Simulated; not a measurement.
# Ti2Co: debugging inputs

This session on Ti2Co sets out to alter the input in ways that users do by mistake, and trace each outcome to its cause.

Method: DFT PBEsol, scalar-relativistic, plane waves, PAW.

5 further runs of the same task are left out: 2 for a broken database entry, 2 that didn't finish, 1 set aside as unsound or not needed. Runs told in other sessions of the task aren't counted.

### Step 1. The system as given

The structure is cubic, space group Fd-3m (No. 227). The conventional cell has a = 6.730 Å, b = 6.730 Å, c = 6.730 Å, α = 90.00°, β = 90.00°, γ = 90.00°. Around Ti (site symmetry -3m) lie 6 Ti at 2.38 Å and 6 Co at 2.79 Å. Around Co (site symmetry -43m) lie 12 Ti at 2.79 Å and 4 Co at 2.91 Å.

Coordinates:

```
Ti Co
1.0
     0.00000    3.36500    3.36500
     3.36500    0.00000    3.36500
     3.36500    3.36500    0.00000
Ti Co
4 2
Direct
  0.12500 0.12500 0.12500
  0.62500 0.12500 0.12500
  0.12500 0.12500 0.62500
  0.12500 0.62500 0.12500
  0.50000 0.50000 0.50000
  0.75000 0.75000 0.75000
```

The structure comes from the Crystallography Open Database; it is used as listed.

### Step 2. The base run, which the others are set against

The input, input.yaml:

```yaml
crystal:
  lattice:
    - [0.0, 3.365, 3.365]
    - [3.365, 0.0, 3.365]
    - [3.365, 3.365, 0.0]
  atoms:
    - { symbol: Ti, position: [0.125, 0.125, 0.125] }
    - { symbol: Ti, position: [0.625, 0.125, 0.125] }
    - { symbol: Ti, position: [0.125, 0.125, 0.625] }
    - { symbol: Ti, position: [0.125, 0.625, 0.125] }
    - { symbol: Co, position: [0.5, 0.5, 0.5], spin: 0.65 }
    - { symbol: Co, position: [0.75, 0.75, 0.75], spin: 0.65 }
basis:
  ecutwfc: 420
kpoints:
  mp_grid: { grid: [10, 10, 10] }
hamiltonian:
  xc: pbesol
scf:
  occupations: { method: gaussian, width: 0.1 }
output:
  forces: true
  stress: true
  eigenvalues: true
  populations: true
  write_density: true
  write_potential: true
  elf: true
  volumetric_format: npy
magnetization:
  spin_polarized: true
```

It was run beforehand and gave: -3346.4308 eV/atom at zero smearing, pressure 15.99 GPa, largest force 0.000 eV/Å, no gap on the mesh, site moments Co +0.54 (×2) μB, in 15 SCF cycles and 56 s.

Besides its fault, a trial may differ from the base in small things (no populations, a cap on cycles, a coarser mesh, a wider smearing) that keep it short.

### Step 3. Trial 1: an altered input

The input, input.yaml:

```yaml
crystal:
  lattice:
    - [0.0, 3.365, 3.365]
    - [3.365, 0.0, 3.365]
    - [3.365, 3.365, 0.0]
  atoms:
    - { symbol: Ti, position: [0.125, 0.125, 0.125] }
    - { symbol: Ti, position: [0.625, 0.125, 0.125] }
    - { symbol: Ti, position: [0.75, 0.75, 0.75] }
    - { symbol: Ti, position: [0.125, 0.625, 0.125] }
    - { symbol: Co, position: [0.5, 0.5, 0.5], spin: 0.59 }
    - { symbol: Co, position: [0.125, 0.125, 0.625], spin: 0.59 }
basis:
  ecutwfc: 420
kpoints:
  mp_grid: { grid: [10, 10, 10] }
hamiltonian:
  xc: pbesol
scf:
  occupations: { method: gaussian, width: 0.1 }
  max_iter: 56
output:
  forces: true
  stress: true
  eigenvalues: true
  populations: true
magnetization:
  spin_polarized: true
```

The run is started by

```bash
dft run input.yaml --threads 1 --pin off --max-ram 2560MiB --backend cpu --events-out ev --progress --plain --runs-dir out
```

The log of the run:

```text
Warning: RAYON_NUM_THREADS=1 ignored (pool sized by the plan → 1); use --threads N
Engine: dft, x86_64-unknown-linux-gnu
Pseudopotentials: kind: paw
Pseudopotential: Ti, paw, valence charge 12, recommended cutoff 420 eV (normal), Ti.paw
Pseudopotential: Co, paw, valence charge 17, recommended cutoff 420 eV (normal), Co.paw
Functional definition: PBEsol
  exchange = pbesol_x
  correlation = pbesol_c
Crystal: 6 atoms, lattice volume = 76.205 Å³
Basis set: ecut = 420 eV, 1459 PW (Γ), exchange–correlation on 64×64×64 points (8 copies of the dense FFT grid, shifted against one another)
Bands: 50, of which v1, the nominal top of the filled ones, is band 41 counted from 1 (40 counted from 0)
Symmetry: 6 space group operations
Space group: R3m (ITA 160), of the structure as read, at distance tolerance 4.2e-5 Å
Magnetic group: BNS 160.65 (UNI 1295), of the structure as read, at distance tolerance 4.2e-5 Å
k-points: 116 of 1000 (time reversal used)
Non-local potential: Ti, projectors of the file, l = 0: 3, l = 1: 2, l = 2: 3, l = 3: 1
Non-local potential: Co, projectors of the file, l = 0: 3, l = 1: 2, l = 2: 3, l = 3: 1
PAW form: soft (Blöchl's): semilocal exchange-correlation on the pseudo side does not see the compensation charge
PAW frozen core: Ti, regenerated for the run's functional, and the local potential with it (the file was generated under x = pbe(κ = 0.804, μ = 0.2195149727645171), c = pbe(β = 0.06672455060314922))
PAW frozen core: Co, regenerated for the run's functional, and the local potential with it (the file was generated under x = pbe(κ = 0.804, μ = 0.2195149727645171), c = pbe(β = 0.06672455060314922))
PAW one-centre angular grid: Ti, 590 points (default); XC on 64 Gauss nodes
PAW one-centre angular grid: Co, 590 points (default); XC on 64 Gauss nodes
Initial density: superposition of atomic densities (chi_scale 0.1, normalization cell)
Starting moments: Σ|m| = 1.18 μB on 2 of 6 sites
Initial wavefunctions: pseudopotential atomic-orbital guess
Functional: x = pbesol(κ = 0.804, μ = 0.12345679012345678), c = pbesol(β = 0.046)
SCF iter   1: F=—  HF=-20083.301052 eV  |F-HF|=—  |Δ(HF+E_count)|=         —  Δρ=8.18e-2 (↑8.18e-2 ↓7.91e-2)  dr2=2.16e1  dr2_m=1.47e-1  M=0.831 μB ∫|m|=1.175 μB  β_m=0.30  ethr=3.10e-3  ⟨swp⟩=4.8  Hψ=37915  notcnv=0
Mixer restart at iter 1: flushing history
preconditioner: auto → Kerker (q_TF=auto, 2.762 Å⁻¹)  [metal: Δε(μ)=0.002 eV  Ē_g=3.762 eV  σ=0.100 eV  W_gap=0.01  n_scr=26 (ndim 8)  ℏωp=24.8 eV  f_vac=0.000  D(μ)=7.02/eV (n_scr^D=88)]
spin=Collinear: Kerker preconditioning applied to the charge; magnetization (m = ρ↑ − ρ↓) channel mixes plain (no charge-response kernel on spin).
SCF iter   2: F=—  HF=-20078.647995 eV  |F-HF|=—  |Δ(HF+E_count)|=    4.65e0  Δρ=3.20e-2 (↑2.60e-2 ↓3.20e-2)  dr2=2.51e0  dr2_m=1.84e-1  M=0.597 μB ∫|m|=0.953 μB  β_m=0.32  ethr=3.10e-3  ⟨swp⟩=3.0  Hψ=25260  notcnv=0  defer=534
SCF iter   3: F=—  HF=-20079.241879 eV  |F-HF|=—  |Δ(HF+E_count)|=   5.94e-1  Δρ=2.51e-2 (↑1.74e-2 ↓2.51e-2)  dr2=8.54e-1  dr2_m=1.38e-1  M=0.476 μB ∫|m|=0.815 μB  β_m=0.56  ethr=3.06e-3  ⟨swp⟩=2.3  Hψ=15069  notcnv=0  defer=515
SCF iter   4: F=—  HF=-20080.050914 eV  |F-HF|=—  |Δ(HF+E_count)|=   8.09e-1  Δρ=3.67e-2 (↑1.62e-2 ↓3.67e-2)  dr2=2.14e0  dr2_m=1.01e-1  M=0.265 μB ∫|m|=0.551 μB  β_m=0.52  ethr=1.04e-3  ⟨swp⟩=2.5  Hψ=18397  notcnv=0  defer=516
SCF iter   5: F=—  HF=-20080.516364 eV  |F-HF|=—  |Δ(HF+E_count)|=   4.65e-1  Δρ=1.68e-2 (↑4.47e-3 ↓1.68e-2)  dr2=3.63e-1  dr2_m=4.07e-2  M=0.181 μB ∫|m|=0.415 μB  β_m=0.69  ethr=1.04e-3  ⟨swp⟩=3.0  Hψ=19347  notcnv=0  defer=522
SCF iter   6: F=—  HF=-20080.515156 eV  |F-HF|=—  |Δ(HF+E_count)|=   1.21e-3  Δρ=9.04e-3 (↑9.04e-3 ↓2.52e-3)  dr2=4.62e-2  dr2_m=1.27e-2  M=0.113 μB ∫|m|=0.268 μB  β_m=0.84  ethr=4.43e-4  ⟨swp⟩=2.1  Hψ=18014  notcnv=0  defer=526
SCF iter   7: F=—  HF=-20080.525471 eV  |F-HF|=—  |Δ(HF+E_count)|=   1.03e-2  Δρ=1.08e-2 (↑1.08e-2 ↓8.81e-3)  dr2=2.09e-1  dr2_m=3.20e-3  M=0.073 μB ∫|m|=0.170 μB  β_m=0.92  ethr=5.63e-5  ⟨swp⟩=2.0  Hψ=23174  notcnv=0  defer=532  recentre
SCF iter   8: F=—  HF=-20080.534800 eV  |F-HF|=—  |Δ(HF+E_count)|=   9.33e-3  Δρ=1.02e-2 (↑1.02e-2 ↓8.37e-3)  dr2=1.82e-1  dr2_m=7.01e-4  M=0.044 μB ∫|m|=0.102 μB  β_m=0.68  ethr=5.63e-5  ⟨swp⟩=2.0  Hψ=22668  notcnv=0  defer=532
SCF iter   9: F=—  HF=-20080.525281 eV  |F-HF|=—  |Δ(HF+E_count)|=   9.52e-3  Δρ=1.52e-3 (↑1.52e-3 ↓1.20e-3)  dr2=1.17e-3  dr2_m=8.27e-4  M=0.042 μB ∫|m|=0.096 μB  β_m=0.84  ethr=5.63e-5  ⟨swp⟩=2.0  Hψ=24253  notcnv=0  defer=521
[... 10 lines left out ...]
SCF 1 converged in 19 iterations: F = -20080.525421 eV  dr2 = 8.07e-9
Starting moments: Σ|m| = 14 μB on 6 of 6 sites
[... 1 line left out ...]
preconditioner: auto → Kerker (q_TF=auto, 2.762 Å⁻¹)  [metal: Δε(μ)=0.002 eV  Ē_g=4.125 eV  σ=0.100 eV  W_gap=0.01  n_scr=26 (ndim 8)  ℏωp=24.8 eV  f_vac=0.000  D(μ)=10.66/eV (n_scr^D=168)]
spin=Collinear: Kerker preconditioning applied to the charge; magnetization (m = ρ↑ − ρ↓) channel mixes plain (no charge-response kernel on spin).
[... 7 lines left out ...]
spin-set hold released at iteration 7 (site moments contracting): the magnetisation degrees of freedom join the quasi-Newton model from the next iteration; the mixer history was flushed
[... 16 lines left out ...]
SCF iter  24: F=—  HF=-20080.525422 eV  |F-HF|=—  |Δ(HF+E_count)|=   2.55e-8  Δρ=2.92e-5 (↑2.92e-5 ↓2.92e-5)  dr2=1.92e-6  dr2_m=4.90e-8  M=0.001 μB ∫|m|=0.002 μB  β_m=0.72  ethr=2.29e-9  ⟨swp⟩=2.0  Hψ=15210  notcnv=0  defer=366
SCF iter  25: F=—  HF=-20080.525422 eV  |F-HF|=—  |Δ(HF+E_count)|=   1.00e-7  Δρ=4.80e-5 (↑4.80e-5 ↓4.40e-5)  dr2=5.74e-6  dr2_m=2.08e-8  M=0.000 μB ∫|m|=0.001 μB  β_m=0.50  ethr=2.29e-9  ⟨swp⟩=2.0  Hψ=14560  notcnv=0  defer=366  recentre
SCF iter  26: F=—  HF=-20080.525422 eV  |F-HF|=—  |Δ(HF+E_count)|=   1.84e-7  Δρ=1.61e-5 (↑1.41e-5 ↓1.61e-5)  dr2=5.39e-7  dr2_m=9.18e-9  M=0.000 μB ∫|m|=0.001 μB  β_m=0.43  ethr=2.29e-9  ⟨swp⟩=2.0  Hψ=14232  notcnv=0  defer=366
iter 27 did not close the SCF: its close was put off for a magnetic moment that had not settled (scf_convergence_deferred on its scf_iter line)
SCF iter  27: F=-20080.525421 eV  HF=-20080.525421 eV  |F-HF|=8.62e-9  |Δ(HF+E_count)|=   2.26e-8  Δρ=2.50e-6 (↑2.08e-6 ↓2.50e-6)  dr2=8.70e-9  dr2_m=8.46e-10  M=-0.000 μB ∫|m|=0.000 μB  β_m=0.55  ethr=1.22e-10  ⟨swp⟩=1.1  Hψ=24293  notcnv=0
iter 28 did not close the SCF: its close was put off for a magnetic moment that had not settled (scf_convergence_deferred on its scf_iter line)
SCF iter  28: F=-20080.525421 eV  HF=-20080.525421 eV  |F-HF|=3.09e-9  |Δ(HF+E_count)|=  7.68e-10  Δρ=1.31e-6 (↑1.31e-6 ↓1.28e-6)  dr2=3.66e-9  dr2_m=2.84e-10  M=-0.000 μB ∫|m|=0.000 μB  β_m=0.54  ethr=1.06e-11  ⟨swp⟩=1.0  Hψ=27430  notcnv=0
iter 29 did not close the SCF: its close was put off for a magnetic moment that had not settled (scf_convergence_deferred on its scf_iter line)
SCF iter  29: F=-20080.525421 eV  HF=-20080.525421 eV  |F-HF|=1.84e-9  |Δ(HF+E_count)|=  1.89e-10  Δρ=1.08e-6 (↑1.00e-6 ↓1.08e-6)  dr2=2.37e-9  dr2_m=1.85e-10  M=-0.000 μB ∫|m|=0.000 μB  β_m=0.77  ethr=4.46e-12  ⟨swp⟩=1.0  Hψ=26723  notcnv=0
SCF iter  30: F=-20080.525421 eV  HF=-20080.525421 eV  |F-HF|=3.02e-10  |Δ(HF+E_count)|=  3.57e-10  Δρ=5.11e-7 (↑3.98e-7 ↓5.11e-7)  dr2=3.28e-10  dr2_m=6.60e-11  M=-0.000 μB ∫|m|=0.000 μB  ethr=2.88e-12  ⟨swp⟩=1.0  Hψ=27562  notcnv=0
SCF 2 converged in 30 iterations: F = -20080.525421 eV  dr2 = 3.28e-10
WARN: the starting moments were not kept: the SCF closed with an absolute magnetisation of 5.1e-5 μB, where they sum to 1.18 μB in size (2 sites). That is at most 0.1 of that sum. Measured as dr2_m measures the in/out step, that magnetisation stands 8.5e-10 eV from none, at or under the dr2_threshold of 1.0e-7 eV: it is no larger than a step whose dr2_m would equal this threshold. The system may hold no moment; this SCF shows only that its start led to no more than that. To try another start: raise the starting moments (crystal.atoms[].spin, magnetization.per_species, magnetization.initial_magnetization, or on a non-collinear deck that types none of these the spinor_matrix: blocks that start its atoms; where the total moment is fixed, keep their sum and leave initial_magnetization as it is; typed ones take the place of any that the run laid by itself, positive ones on a crystal's lanthanoids without a Hubbard term where scf.initial_density.shell_occupations: [] is typed) or, if the notice of its spin-set hold's release reads "site moments contracting" or "site moments show no strong build", lengthen the hold (scf.mixing.spin_hold: { on: { confirm: 4 } }). Each may lead to a state that holds a moment. A second SCF, from the converged charge density, with the starting moments and any scf.initial_density.shell_occupations laid on it anew, would have followed, and was not run: the deck does not ask for one (magnetization.retry_lost_moments is false, the default). To let it run, set magnetization.retry_lost_moments: true and run the deck again, where that key's refused combinations let it; where memory then withholds it, that run's warning says so.
SCF converged after 19 iterations
Magnetization: 0.0000 μB (41.0000 up, 41.0000 down)
Absolute magnetization: 0.0001 μB (∫|ρ↑−ρ↓|, with the PAW one-centre terms)
Spin contamination: 0.0000 ħ² per cell (⟨S²⟩ above its minimum at these occupations)
Per-site moments (μB) at R_I (Å): [(5.068273358100929e-6, 0.981508406460752), (5.068273357873195e-6, 0.981508406460752), (-8.780291597090934e-6, 1.1509206245156731), (5.06827335794634e-6, 0.981508406460752), (1.648514028053065e-5, 1.1509206245156731), (2.6841450470235237e-6, 0.981508406460752)]
Free energy (F): -20080.525421 eV
Harris-Foulkes:  -20080.525421 eV  (|F-HF|=7.49e-9)
Internal energy: -20080.491591 eV  (E = F + TS)
E sigma→0 (E₀):  -20080.508506 eV
Entropy (-TS):   -0.033831 eV (-5.638 meV/atom)
Fermi energy:    17.455775 eV
--- Per-component energies (eV) ---
  E_band       = -935.557419
  E_kinetic    = 2032.982143
  E_local      = -9130.514401  (includes V_loc(G=0)·N_el)
  E_nonlocal   = 949.037307
  E_hartree    = 3893.894254
  E_xc         = -712.744292
  E_vxc        = -909.025004  (∫ρ·V_xc dr)
  E_paw        = -7060.270108  (= ΣΔE_a)
  E_vpaw       = -1665.829223  (= ΣTr[D̂ρ^β])
  E_aug_tail   = 0.000556  (compensation charges beyond the density's cutoff)
  E_ewald      = -10053.811425
  E_core_change = 0.934376  (= ΣΔE_core)
  E_smearing   = -0.033831  (= −TS)
  E_closure    = 0.000000  (closes the sum)
  Σ components = -20080.525421   (vs F -20080.525421, Δ=0.00e0)
--- Forces (eV/Å), atoms counted from 1 ---
  atom   1  Ti     0.00149059     0.00149059    -0.12754438
  atom   2  Ti     0.00149059     0.12754438    -0.00149059
  atom   3  Ti    -0.59430080    -0.59430080     0.59430080
  atom   4  Ti     0.12754438     0.00149059    -0.00149059
  atom   5  Co     0.10109183     0.10109183    -0.10109183
  atom   6  Co     0.36267975     0.36267975    -0.36267975
  max |Σ_I F_I| component: 3.66e-6 eV/Å
--- Stress (GPa, compression-positive) ---
       18.764222      -4.433705       4.433705
       -4.433705      18.764222       4.433705
        4.433705       4.433705      18.764222
  P = ⅓ Tr σ = 18.7642 GPa (187.642 kbar)
--- Band table (eV; the first three rows and the last of 232) ---
  k-point 0 ↑: bands = ["-77.2632", "-76.9553", "-40.8530", "-40.6349", "-40.6349", "-40.4773", "-40.2897", "-40.2897", "-38.9177", "-38.5288", "-38.0055", "-38.0055", "-16.3221", "-15.4971", "-15.4971", "-15.3884", "-15.1110", "-15.1110", "-14.7416", "-14.4799", "-14.4799", "-13.9751", "-13.7065", "-13.7065", "10.4479", "12.6840", "14.1891", "14.1891", "14.2975", "14.6927", "14.6927", "14.9165", "15.6916", "15.6916", "15.9459", "15.9459", "16.4683", "16.4683", "16.4683", "17.8076", "17.9227", "17.9227", "18.1097", "18.1097", "18.7438", "18.9388", "18.9388", "21.2449", "21.3418", "21.4713"]
  k-point 1 ↑: bands = ["-77.2632", "-76.9553", "-40.8547", "-40.6353", "-40.6353", "-40.4774", "-40.2897", "-40.2897", "-38.9158", "-38.5283", "-38.0050", "-38.0050", "-16.3238", "-15.5024", "-15.5024", "-15.3802", "-15.1057", "-15.1057", "-14.7539", "-14.4799", "-14.4799", "-13.9751", "-13.7070", "-13.7070", "10.5733", "12.7789", "14.2325", "14.2325", "14.3327", "14.7335", "14.7335", "14.7765", "15.6842", "15.6842", "15.9879", "15.9879", "16.4361", "16.4361", "16.4623", "17.6831", "17.7906", "17.7906", "18.1192", "18.1192", "18.6632", "18.9905", "18.9905", "21.1396", "21.1396", "21.2273"]
  k-point 2 ↑: bands = ["-77.2632", "-76.9553", "-40.8590", "-40.6362", "-40.6362", "-40.4777", "-40.2897", "-40.2897", "-38.9109", "-38.5270", "-38.0038", "-38.0038", "-16.3284", "-15.5157", "-15.5157", "-15.3570", "-15.0926", "-15.0926", "-14.7877", "-14.4798", "-14.4798", "-13.9748", "-13.7083", "-13.7083", "10.9376", "13.0449", "14.3547", "14.3547", "14.3963", "14.4721", "14.8546", "14.8546", "15.6683", "15.6683", "16.0634", "16.0634", "16.3744", "16.3744", "16.4046", "17.3248", "17.5319", "17.5319", "18.0248", "18.0248", "18.4392", "19.1718", "19.1718", "20.7725", "20.7725", "21.1820"]
  k-point 115 ↓: bands = ["-77.2632", "-76.9554", "-40.8620", "-40.6383", "-40.6362", "-40.4776", "-40.2907", "-40.2897", "-38.8972", "-38.3051", "-38.2477", "-38.0031", "-15.5246", "-15.4032", "-15.3388", "-15.3285", "-15.2414", "-14.8855", "-14.6521", "-14.6046", "-14.4974", "-14.4468", "-14.2923", "-14.0289", "13.3833", "13.4686", "14.0244", "14.5070", "14.6615", "15.1514", "15.2324", "15.3584", "15.6316", "15.6537", "15.8015", "16.0046", "16.3868", "16.5955", "16.6217", "17.0036", "17.0430", "17.5311", "17.8589", "18.0669", "18.2297", "18.5610", "18.9666", "19.1997", "19.5403", "20.1219"]
--- Löwdin populations: 6 sites ---
  site symbol       q [e]    m [muB]
     0     Ti     12.0021     0.0000
     1     Ti     12.0021     0.0000
     2     Ti     11.6886    -0.0000
     3     Ti     12.0021     0.0000
     4     Co     16.6971     0.0000
     5     Co     16.8207     0.0000
  spilling = 0.009600 (of n_electrons = 82.000000)
```

Run time: 6.8 min. Hardware: 1 thread of Intel Xeon at 2.70GHz, shared host; peak memory 0.94 GiB.

Cause: The run ends without an error, yet its numbers are not those of the crystal and state that were meant. The fault is two atoms' positions swapped. Two unlike atoms sit on each other's sites. It gives an energy at zero smearing 321 meV per atom below the sound run's, a pressure of 18.8 GPa against 16.0, a largest force of 1.03 eV/Å against 0.00 and site moments none over 0.05 μB against Co +0.54 (×2). The cure is the atoms on their own sites.

(Part 1 of 2 ends here.)
